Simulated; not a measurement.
# BGeH (singlet): PBE, BLYP, r2SCAN, B97M-V, PBE0, B3LYP, wB97M-V, B2PLYP over vertical spin and charge gaps, def2-QZVPP

Aim: run BGeH (singlet) with these functionals over vertical spin and charge gaps, and hold them against the top wave-function level at the same points.

Program: an electronic-structure code, Gaussian basis. Level of theory: def2-QZVPP, all electrons in the functionals, frozen cores in the correlation of double hybrids and RPA. These are calculated values, not measurements.

To be run: PBE, BLYP, r2SCAN, B97M-V, PBE0, B3LYP, wB97M-V, B2PLYP, at charge 0, singlet; charge 0, triplet; charge 1, doublet.

6 further runs of the same task are left out: 6 set aside as unsound or not needed.

### Step 1. The system

The geometry is a PBE0/def2-TZVP stationary point (not a proven minimum). No spin-orbit coupling is included. The filled d shell of Ge may be among the frozen orbitals whatever the setting's name suggests; the logs give the count.

3 atoms, charge 0, spin multiplicity 1.

Atoms are counted from 1 here; the program's logs count them from 0.

Bond lengths: Ge1–B2 1.963 Å, B2–H3 1.188 Å. Angles: Ge1–B2–H3 180.0°.

No dispersion term is added; B97M-V, wB97M-V hold VV10 nonlocal correlation. B3LYP takes the VWN-RPA correlation.

The geometry shown and the zero of energy belong to the point charge 0, singlet. The yardstick, RCCSD(T), and other wave-function levels (R restricted, U unrestricted, valence and pair active spaces) come from earlier runs.

### Step 2. PBE, charge 0, singlet

in.yaml reads:

```yaml
crystal:
  periodic: [false, false, false]
  atoms:
    - {symbol: Ge, position_ang: [0.000000, 0.000000, 1.704490]}
    - {symbol: B, position_ang: [0.000000, 0.000000, -0.258320]}
    - {symbol: H, position_ang: [0.000000, 0.000000, -1.446169]}
basis:
  gaussian: {orbitals: "def2-QZVPP.json"}
magnetization: {spin_polarized: true, initial_magnetization: 0}
hamiltonian: {xc: {name: PBE}}
output: {orbitals: {seedname: orbitals}}
```

Run with:

```sh
> dft run in.yaml --threads 2 --pin off --events-out ev --progress --plain --max-ram 24576MiB --backend cuda --devices 0, --max-vram 18GiB
```

Output:

```text
Functional definition: PBE
  name "PBE"
  cite "Perdew, Burke & Ernzerhof, Phys. Rev. Lett. 77, 3865 (1996) doi:10.1103/PhysRevLett.77.3865"
  parent pbe
  parameter kappa = 0.804
  parameter beta = 0.06672455060314922
  exchange = pbe_x(kappa = kappa, mu = beta*pi^2/3)
  correlation = pbe_c(beta = beta)
760 factors; their error is unknown
mean field evaluation 1: about -57194.0436 eV, gradient 2.7e1 eV
mean field evaluation 2: about -57151.2977 eV, gradient 6.9e1 eV
mean field evaluation 4: about -57197.8802 eV, gradient 9.4e0 eV
mean field evaluation 8: about -57198.5862 eV, gradient 2.7e0 eV
mean field evaluation 16: about -57199.0624 eV, gradient 2.6e0 eV
mean field evaluation 32: about -57199.1826 eV, gradient 2.7e0 eV
mean field evaluation 64: about -57197.4404 eV, gradient 1.4e-5 eV
mean field evaluation 96: about -57198.6132 eV, gradient 1.1e-1 eV
mean field -57199.29277434 eV, -2102.0352383839 hartree, gradient 1.1e-5 eV, S^2 1.005553; 11 other end points of the search recorded, 0 dependent functions left out
reference -57199.29281147 eV, -2102.0352397484 hartree; 19, 19 occupied and 157, 157 virtual orbitals, 760 factors
Total energy: -57199.29281147 eV, -2102.0352397484 hartree
```

Wall time 8.5 s (1 × H100 (card shared with other runs) with 2 threads of AMD EPYC 7R13, shared host); peak host memory 0.81 GiB.

From the report: ⟨S²⟩ of the determinant 1.006 (pure singlet: 0.00). The determinant is far from a pure spin state, so its energy mixes those of several spin states (harmless only where they are near-degenerate, as at dissociation).

### Step 3. PBE, charge 0, triplet

in.yaml: that of step 2 with these lines changed.

```diff
@@ -8,3 +8,3 @@
   gaussian: {orbitals: "def2-QZVPP.json"}
-magnetization: {spin_polarized: true, initial_magnetization: 0}
+magnetization: {spin_polarized: true, initial_magnetization: 2}
 hamiltonian: {xc: {name: PBE}}
```

Same command.

Output:

```text
Functional definition: PBE
  name "PBE"
  cite "Perdew, Burke & Ernzerhof, Phys. Rev. Lett. 77, 3865 (1996) doi:10.1103/PhysRevLett.77.3865"
  parent pbe
  parameter kappa = 0.804
  parameter beta = 0.06672455060314922
  exchange = pbe_x(kappa = kappa, mu = beta*pi^2/3)
  correlation = pbe_c(beta = beta)
760 factors; their error is unknown
mean field evaluation 1: about -57194.9830 eV, gradient 2.7e1 eV
mean field evaluation 2: about -57168.9921 eV, gradient 5.8e1 eV
mean field evaluation 4: about -57199.3317 eV, gradient 4.7e0 eV
mean field evaluation 8: about -57199.5098 eV, gradient 1.5e-2 eV
mean field evaluation 16: about -57199.5001 eV, gradient 1.1e-5 eV
mean field -57199.50013342 eV, -2102.0428586895 hartree, gradient 1.1e-5 eV, S^2 2.006082; 0 other end points of the search recorded, 0 dependent functions left out
reference -57199.50017312 eV, -2102.0428601485 hartree; 20, 18 occupied and 156, 158 virtual orbitals, 760 factors
Total energy: -57199.50017312 eV, -2102.0428601485 hartree
```

Run time: 6 s. Hardware: 1 × H100 (card shared with other runs) with 2 threads of AMD EPYC 7R13, shared host; peak host memory 0.78 GiB.

From the report: ⟨S²⟩ of the determinant 2.006 (pure triplet: 2.00).

From charge 0, singlet: -4.8 kcal/mol.

### Step 4. PBE, charge 1, doublet

in.yaml: that of step 3 with these lines changed.

```diff
@@ -8,3 +8,4 @@
   gaussian: {orbitals: "def2-QZVPP.json"}
-magnetization: {spin_polarized: true, initial_magnetization: 2}
+total_charge: 1
+magnetization: {spin_polarized: true, initial_magnetization: 1}
 hamiltonian: {xc: {name: PBE}}
```

Launched as before.

Output, cut to the lines that bear on the results:

```text
Functional definition: PBE
  name "PBE"
  cite "Perdew, Burke & Ernzerhof, Phys. Rev. Lett. 77, 3865 (1996) doi:10.1103/PhysRevLett.77.3865"
  parent pbe
[...]
760 factors; their error is unknown
[...]
mean field -57190.83594236 eV, -2101.7244555408 hartree, gradient 9.8e-6 eV, S^2 0.753103; 10 other end points of the search recorded, 0 dependent functions left out
reference -57190.83598296 eV, -2101.7244570328 hartree; 19, 18 occupied and 157, 158 virtual orbitals, 760 factors
Total energy: -57190.83598296 eV, -2101.7244570328 hartree
```

Run time: 6 s. Hardware: 1 × H100 (card shared with other runs) with 2 threads of AMD EPYC 7R13, shared host; peak host memory 0.81 GiB.

From the report: ⟨S²⟩ of the determinant 0.753 (pure doublet: 0.75).

From charge 0, singlet: +195.0 kcal/mol.

### Step 5. BLYP, charge 0, singlet

in.yaml: that of step 4 with these lines changed.

```diff
@@ -8,5 +8,3 @@
   gaussian: {orbitals: "def2-QZVPP.json"}
-total_charge: 1
-magnetization: {spin_polarized: true, initial_magnetization: 1}
-hamiltonian: {xc: {name: PBE}}
-output: {orbitals: {seedname: orbitals}}
+magnetization: {spin_polarized: true, initial_magnetization: 0}
+hamiltonian: {xc: {name: BLYP}}
```

Launched as before.

Output, cut to the lines that bear on the results:

```text
Functional definition: BLYP
  name "BLYP"
  cite "Becke, Phys. Rev. A 38, 3098 (1988) doi:10.1103/PhysRevA.38.3098"
  cite "Lee, Yang & Parr, Phys. Rev. B 37, 785 (1988) doi:10.1103/PhysRevB.37.785"
[...]
760 factors; their error is unknown
[...]
mean field -57210.54464885 eV, -2102.4487371455 hartree, gradient 2.3e-5 eV, S^2 1.003811; 11 other end points of the search recorded, 0 dependent functions left out
reference -57210.54491005 eV, -2102.4487467443 hartree; 19, 19 occupied and 157, 157 virtual orbitals, 760 factors
Total energy: -57210.54491005 eV, -2102.4487467443 hartree
```

It took 9.5 s on 1 × H100 (card shared with other runs) with 2 threads of AMD EPYC 7R13, shared host; peak host memory 0.81 GiB.

From the report: ⟨S²⟩ of the determinant 1.004 (pure singlet: 0.00). The determinant is far from a pure spin state, so its energy mixes those of several spin states (harmless only where they are near-degenerate, as at dissociation).

### Step 6. BLYP, charge 0, triplet

in.yaml: that of step 5 with these lines changed.

```diff
@@ -8,3 +8,3 @@
   gaussian: {orbitals: "def2-QZVPP.json"}
-magnetization: {spin_polarized: true, initial_magnetization: 0}
+magnetization: {spin_polarized: true, initial_magnetization: 2}
 hamiltonian: {xc: {name: BLYP}}
```

The command is unchanged.

Output:

```text
Functional definition: BLYP
  name "BLYP"
  cite "Becke, Phys. Rev. A 38, 3098 (1988) doi:10.1103/PhysRevA.38.3098"
  cite "Lee, Yang & Parr, Phys. Rev. B 37, 785 (1988) doi:10.1103/PhysRevB.37.785"
  parameter beta = 0.0042
  parameter a = 0.04918
  parameter b = 0.132
  parameter c = 0.2533
  parameter d = 0.349
  exchange = b88_x(beta = beta)
  correlation = lyp_c(a = a, b = b, c = c, d = d)
760 factors; their error is unknown
mean field evaluation 1: about -57205.6242 eV, gradient 2.9e1 eV
mean field evaluation 2: about -57177.1855 eV, gradient 6.1e1 eV
mean field evaluation 4: about -57210.4762 eV, gradient 5.2e0 eV
mean field evaluation 8: about -57210.6936 eV, gradient 1.6e-2 eV
mean field evaluation 16: about -57210.6840 eV, gradient 1.5e-5 eV
mean field -57210.68404395 eV, -2102.4538598206 hartree, gradient 1.4e-5 eV, S^2 2.004129; 0 other end points of the search recorded, 0 dependent functions left out
reference -57210.68430739 eV, -2102.4538695021 hartree; 20, 18 occupied and 156, 158 virtual orbitals, 760 factors
Total energy: -57210.68430739 eV, -2102.4538695021 hartree
```

Wall time 3.5 s (1 × H100 (card shared with other runs) with 2 threads of AMD EPYC 7R13, shared host); peak host memory 0.78 GiB.

From the report: ⟨S²⟩ of the determinant 2.004 (pure triplet: 2.00).

From charge 0, singlet: -3.2 kcal/mol.

### Step 7. BLYP, charge 1, doublet

in.yaml: that of step 6 with these lines changed.

```diff
@@ -8,3 +8,4 @@
   gaussian: {orbitals: "def2-QZVPP.json"}
-magnetization: {spin_polarized: true, initial_magnetization: 2}
+total_charge: 1
+magnetization: {spin_polarized: true, initial_magnetization: 1}
 hamiltonian: {xc: {name: BLYP}}
```

Same command.

Output, cut to the lines that bear on the results:

```text
Functional definition: BLYP
  name "BLYP"
  cite "Becke, Phys. Rev. A 38, 3098 (1988) doi:10.1103/PhysRevA.38.3098"
  cite "Lee, Yang & Parr, Phys. Rev. B 37, 785 (1988) doi:10.1103/PhysRevB.37.785"
[...]
760 factors; their error is unknown
[...]
mean field -57202.28028925 eV, -2102.1450275318 hartree, gradient 1.5e-5 eV, S^2 0.752233; 8 other end points of the search recorded, 0 dependent functions left out
reference -57202.28056415 eV, -2102.1450376341 hartree; 19, 18 occupied and 157, 158 virtual orbitals, 760 factors
Total energy: -57202.28056415 eV, -2102.1450376341 hartree
```

Wall time 5.5 s (1 × H100 (card shared with other runs) with 2 threads of AMD EPYC 7R13, shared host); peak host memory 0.79 GiB.

From the report: ⟨S²⟩ of the determinant 0.752 (pure doublet: 0.75).

From charge 0, singlet: +190.6 kcal/mol.

### Step 8. r2SCAN, charge 0, singlet

in.yaml: that of step 7 with these lines changed.

```diff
@@ -8,4 +8,3 @@
   gaussian: {orbitals: "def2-QZVPP.json"}
-total_charge: 1
-magnetization: {spin_polarized: true, initial_magnetization: 1}
-hamiltonian: {xc: {name: BLYP}}
+magnetization: {spin_polarized: true, initial_magnetization: 0}
+hamiltonian: {xc: {name: r2SCAN}}
```

The command is unchanged.

Output, cut to the lines that bear on the results:

```text
Functional definition: r2SCAN
  name "r2SCAN"
  cite "Furness, Kaplan, Ning, Perdew & Sun, J. Phys. Chem. Lett. 11, 8208 (2020) doi:10.1021/acs.jpclett.0c02405"
  cite "Furness, Kaplan, Ning, Perdew & Sun, J. Phys. Chem. Lett. 11, 9248 (2020) doi:10.1021/acs.jpclett.0c03077"
  parent r2scan
[...]
760 factors; their error is unknown
[...]
mean field -57208.23273082 eV, -2102.3637757247 hartree, gradient 3.3e-5 eV, S^2 1.012447; 10 other end points of the search recorded, 0 dependent functions left out
reference -57208.23274781 eV, -2102.3637763490 hartree; 19, 19 occupied and 157, 157 virtual orbitals, 760 factors
Total energy: -57208.23274781 eV, -2102.3637763490 hartree
```

Wall time 12 s (1 × H100 (card shared with other runs) with 2 threads of AMD EPYC 7R13, shared host); peak host memory 0.84 GiB.

From the report: ⟨S²⟩ of the determinant 1.012 (pure singlet: 0.00). The determinant is far from a pure spin state, so its energy mixes those of several spin states (harmless only where they are near-degenerate, as at dissociation).

### Step 9. r2SCAN, charge 0, triplet

in.yaml: that of step 8 with these lines changed.

```diff
@@ -8,3 +8,3 @@
   gaussian: {orbitals: "def2-QZVPP.json"}
-magnetization: {spin_polarized: true, initial_magnetization: 0}
+magnetization: {spin_polarized: true, initial_magnetization: 2}
 hamiltonian: {xc: {name: r2SCAN}}
```

Same command.

Output:

```text
Functional definition: r2SCAN
  name "r2SCAN"
  cite "Furness, Kaplan, Ning, Perdew & Sun, J. Phys. Chem. Lett. 11, 8208 (2020) doi:10.1021/acs.jpclett.0c02405"
  cite "Furness, Kaplan, Ning, Perdew & Sun, J. Phys. Chem. Lett. 11, 9248 (2020) doi:10.1021/acs.jpclett.0c03077"
  parent r2scan
  parameter k0 = 0.174
  parameter k1 = 0.065
  parameter a1 = 4.9479
  exchange = r2scan_x(k0 = k0, k1 = k1, a1 = a1)
  correlation = r2scan_c
760 factors; their error is unknown
mean field evaluation 1: about -57205.2516 eV, gradient 2.2e1 eV
mean field evaluation 2: about -57198.5135 eV, gradient 3.7e1 eV
mean field evaluation 4: about -57208.3337 eV, gradient 2.5e0 eV
mean field evaluation 8: about -57208.3555 eV, gradient 6.8e-2 eV
mean field evaluation 16: about -57208.3555 eV, gradient 5.6e-5 eV
mean field -57208.35552650 eV, -2102.3682883829 hartree, gradient 5.6e-5 eV, S^2 2.012780; 0 other end points of the search recorded, 0 dependent functions left out
reference -57208.35554357 eV, -2102.3682890101 hartree; 20, 18 occupied and 156, 158 virtual orbitals, 760 factors
Total energy: -57208.35554357 eV, -2102.3682890101 hartree
```

Wall time 2.9 s (1 × H100 (card shared with other runs) with 2 threads of AMD EPYC 7R13, shared host); peak host memory 0.81 GiB.

From the report: ⟨S²⟩ of the determinant 2.013 (pure triplet: 2.00).

From charge 0, singlet: -2.8 kcal/mol.

### Step 10. r2SCAN, charge 1, doublet

in.yaml: that of step 9 with these lines changed.

```diff
@@ -8,3 +8,4 @@
   gaussian: {orbitals: "def2-QZVPP.json"}
-magnetization: {spin_polarized: true, initial_magnetization: 2}
+total_charge: 1
+magnetization: {spin_polarized: true, initial_magnetization: 1}
 hamiltonian: {xc: {name: r2SCAN}}
```

The command is unchanged.

Output, cut to the lines that bear on the results:

```text
Functional definition: r2SCAN
  name "r2SCAN"
  cite "Furness, Kaplan, Ning, Perdew & Sun, J. Phys. Chem. Lett. 11, 8208 (2020) doi:10.1021/acs.jpclett.0c02405"
  cite "Furness, Kaplan, Ning, Perdew & Sun, J. Phys. Chem. Lett. 11, 9248 (2020) doi:10.1021/acs.jpclett.0c03077"
  parent r2scan
[...]
760 factors; their error is unknown
[...]
mean field -57199.59846894 eV, -2102.0464724533 hartree, gradient 2.9e-5 eV, S^2 0.961579; 9 other end points of the search recorded, 0 dependent functions left out
reference -57199.59848485 eV, -2102.0464730378 hartree; 19, 18 occupied and 157, 158 virtual orbitals, 760 factors
Total energy: -57199.59848485 eV, -2102.0464730378 hartree
```

It took 5.5 s on 1 × H100 (card shared with other runs) with 2 threads of AMD EPYC 7R13, shared host; peak host memory 0.83 GiB.

From the report: ⟨S²⟩ of the determinant 0.962 (pure doublet: 0.75).

From charge 0, singlet: +199.1 kcal/mol.

### Step 11. B97M-V, charge 0, singlet

in.yaml: that of step 10 with these lines changed.

```diff
@@ -8,4 +8,3 @@
   gaussian: {orbitals: "def2-QZVPP.json"}
-total_charge: 1
-magnetization: {spin_polarized: true, initial_magnetization: 1}
-hamiltonian: {xc: {name: r2SCAN}}
+magnetization: {spin_polarized: true, initial_magnetization: 0}
+hamiltonian: {xc: {name: B97M-V}}
```

Same command.

Output, cut to the lines that bear on the results:

```text
Functional definition: B97M-V
  name "B97M-V"
  cite "Mardirossian & Head-Gordon, J. Chem. Phys. 142, 074111 (2015) doi:10.1063/1.4907719"
  cite "Becke, J. Chem. Phys. 107, 8554 (1997) doi:10.1063/1.475007"
  cite "Vydrov & Van Voorhis, J. Chem. Phys. 133, 244103 (2010) doi:10.1063/1.3521275"
  # Of w^i u^j: cxij and so on, Table III.
[...]
  gx(w, u) = cx00 + cx01*u + cx02*u^2 + (cx10 + cx11*u)*w
  gss(w, u) = css00 + css02*u^2 + css10*w + (css32*w^3 + css42*w^4)*u^2
  gos(w, u) = cos00 + cos01*u + cos03*u^3 + cos10*w + cos32*w^3*u^2
[...]
      + integral(e_c_pw_mod_opposite_spin*gos(b97_w_opposite, b97_u_opposite)) + vv10(b, c)
760 factors; their error is unknown
[...]
mean field -57198.43585385 eV, -2102.0037471367 hartree, gradient 3.3e-5 eV, S^2 1.005929; 9 other end points of the search recorded, 0 dependent functions left out
reference -57198.43590767 eV, -2102.0037491146 hartree; 19, 19 occupied and 157, 157 virtual orbitals, 760 factors
Total energy: -57198.43590767 eV, -2102.0037491146 hartree
```

Run time: 21 s. Hardware: 1 × H100 (card shared with other runs) with 2 threads of AMD EPYC 7R13, shared host; peak host memory 0.88 GiB.

From the report: ⟨S²⟩ of the determinant 1.006 (pure singlet: 0.00). The determinant is far from a pure spin state, so its energy mixes those of several spin states (harmless only where they are near-degenerate, as at dissociation).

### Step 12. B97M-V, charge 0, triplet

in.yaml: that of step 11 with these lines changed.

```diff
@@ -8,3 +8,3 @@
   gaussian: {orbitals: "def2-QZVPP.json"}
-magnetization: {spin_polarized: true, initial_magnetization: 0}
+magnetization: {spin_polarized: true, initial_magnetization: 2}
 hamiltonian: {xc: {name: B97M-V}}
```

The command is unchanged.

Output, cut to the lines that bear on the results:

```text
Functional definition: B97M-V
  name "B97M-V"
  cite "Mardirossian & Head-Gordon, J. Chem. Phys. 142, 074111 (2015) doi:10.1063/1.4907719"
  cite "Becke, J. Chem. Phys. 107, 8554 (1997) doi:10.1063/1.475007"
  cite "Vydrov & Van Voorhis, J. Chem. Phys. 133, 244103 (2010) doi:10.1063/1.3521275"
  # Of w^i u^j: cxij and so on, Table III.
[...]
  gx(w, u) = cx00 + cx01*u + cx02*u^2 + (cx10 + cx11*u)*w
  gss(w, u) = css00 + css02*u^2 + css10*w + (css32*w^3 + css42*w^4)*u^2
  gos(w, u) = cos00 + cos01*u + cos03*u^3 + cos10*w + cos32*w^3*u^2
[...]
      + integral(e_c_pw_mod_opposite_spin*gos(b97_w_opposite, b97_u_opposite)) + vv10(b, c)
760 factors; their error is unknown
[...]
mean field -57198.67181271 eV, -2102.0124184649 hartree, gradient 5.9e-5 eV, S^2 2.010017; 0 other end points of the search recorded, 0 dependent functions left out
reference -57198.67186957 eV, -2102.0124205544 hartree; 20, 18 occupied and 156, 158 virtual orbitals, 760 factors
Total energy: -57198.67186957 eV, -2102.0124205544 hartree
```

Run time: 4.4 s. Hardware: 1 × H100 (card shared with other runs) with 2 threads of AMD EPYC 7R13, shared host; peak host memory 0.85 GiB.

From the report: ⟨S²⟩ of the determinant 2.010 (pure triplet: 2.00).

From charge 0, singlet: -5.4 kcal/mol.

### Step 13. B97M-V, charge 1, doublet

in.yaml: that of step 12 with these lines changed.

```diff
@@ -8,3 +8,4 @@
   gaussian: {orbitals: "def2-QZVPP.json"}
-magnetization: {spin_polarized: true, initial_magnetization: 2}
+total_charge: 1
+magnetization: {spin_polarized: true, initial_magnetization: 1}
 hamiltonian: {xc: {name: B97M-V}}
```

The command is unchanged.

Output, cut to the lines that bear on the results:

```text
Functional definition: B97M-V
  name "B97M-V"
  cite "Mardirossian & Head-Gordon, J. Chem. Phys. 142, 074111 (2015) doi:10.1063/1.4907719"
  cite "Becke, J. Chem. Phys. 107, 8554 (1997) doi:10.1063/1.475007"
  cite "Vydrov & Van Voorhis, J. Chem. Phys. 133, 244103 (2010) doi:10.1063/1.3521275"
  # Of w^i u^j: cxij and so on, Table III.
[...]
  gx(w, u) = cx00 + cx01*u + cx02*u^2 + (cx10 + cx11*u)*w
  gss(w, u) = css00 + css02*u^2 + css10*w + (css32*w^3 + css42*w^4)*u^2
  gos(w, u) = cos00 + cos01*u + cos03*u^3 + cos10*w + cos32*w^3*u^2
[...]
      + integral(e_c_pw_mod_opposite_spin*gos(b97_w_opposite, b97_u_opposite)) + vv10(b, c)
760 factors; their error is unknown
[...]
mean field -57190.10313456 eV, -2101.6975253509 hartree, gradient 6.2e-6 eV, S^2 0.754162; 8 other end points of the search recorded, 0 dependent functions left out
reference -57190.10319359 eV, -2101.6975275203 hartree; 19, 18 occupied and 157, 158 virtual orbitals, 760 factors
Total energy: -57190.10319359 eV, -2101.6975275203 hartree
```

Run time: 8.5 s. Hardware: 1 × H100 (card shared with other runs) with 2 threads of AMD EPYC 7R13, shared host; peak host memory 0.86 GiB.

From the report: ⟨S²⟩ of the determinant 0.754 (pure doublet: 0.75).

From charge 0, singlet: +192.2 kcal/mol.

### Step 14. PBE0, charge 0, singlet

in.yaml: that of step 13 with these lines changed.

```diff
@@ -8,4 +8,4 @@
   gaussian: {orbitals: "def2-QZVPP.json"}
-total_charge: 1
-magnetization: {spin_polarized: true, initial_magnetization: 1}
-hamiltonian: {xc: {name: B97M-V}}
+magnetization: {spin_polarized: true, initial_magnetization: 0}
+hamiltonian: {xc: {name: PBE0}}
+output: {orbitals: {seedname: orbitals}}
```

The command is unchanged.

Output:

```text
Functional definition: PBE0
  name "PBE0"
  cite "Adamo & Barone, J. Chem. Phys. 110, 6158 (1999) doi:10.1063/1.478522"
  cite "Perdew, Burke & Ernzerhof, Phys. Rev. Lett. 77, 3865 (1996) doi:10.1103/PhysRevLett.77.3865"
  parent pbe
  parameter a = 0.25
  parameter kappa = 0.804
  parameter beta = 0.06672455060314922
  exchange = (1 - a)*pbe_x(kappa = kappa, mu = beta*pi^2/3) + a*exact_x
  correlation = pbe_c(beta = beta)
807 factors; their error is unknown
mean field evaluation 1: about -57197.6189 eV, gradient 1.9e1 eV
mean field evaluation 2: about -57194.4692 eV, gradient 2.8e1 eV
mean field evaluation 4: about -57199.8817 eV, gradient 1.6e0 eV
mean field evaluation 8: about -57200.0330 eV, gradient 4.0e-2 eV
mean field evaluation 16: about -57200.1513 eV, gradient 7.7e-1 eV
mean field evaluation 32: about -57200.7365 eV, gradient 3.0e-1 eV
mean field -57200.73698258 eV, -2102.0883120578 hartree, gradient 2.8e-5 eV, S^2 1.007138; 3 other end points of the search recorded, 0 dependent functions left out
reference -57200.73701076 eV, -2102.0883130934 hartree; 19, 19 occupied and 157, 157 virtual orbitals, 807 factors
Total energy: -57200.73701076 eV, -2102.0883130934 hartree
```

Wall time 8.5 s (1 × H100 (card shared with other runs) with 2 threads of AMD EPYC 7R13, shared host); peak host memory 0.82 GiB.

From the report: ⟨S²⟩ of the determinant 1.007 (pure singlet: 0.00). The determinant is far from a pure spin state, so its energy mixes those of several spin states (harmless only where they are near-degenerate, as at dissociation).

(Part 1 of 2 ends here.)
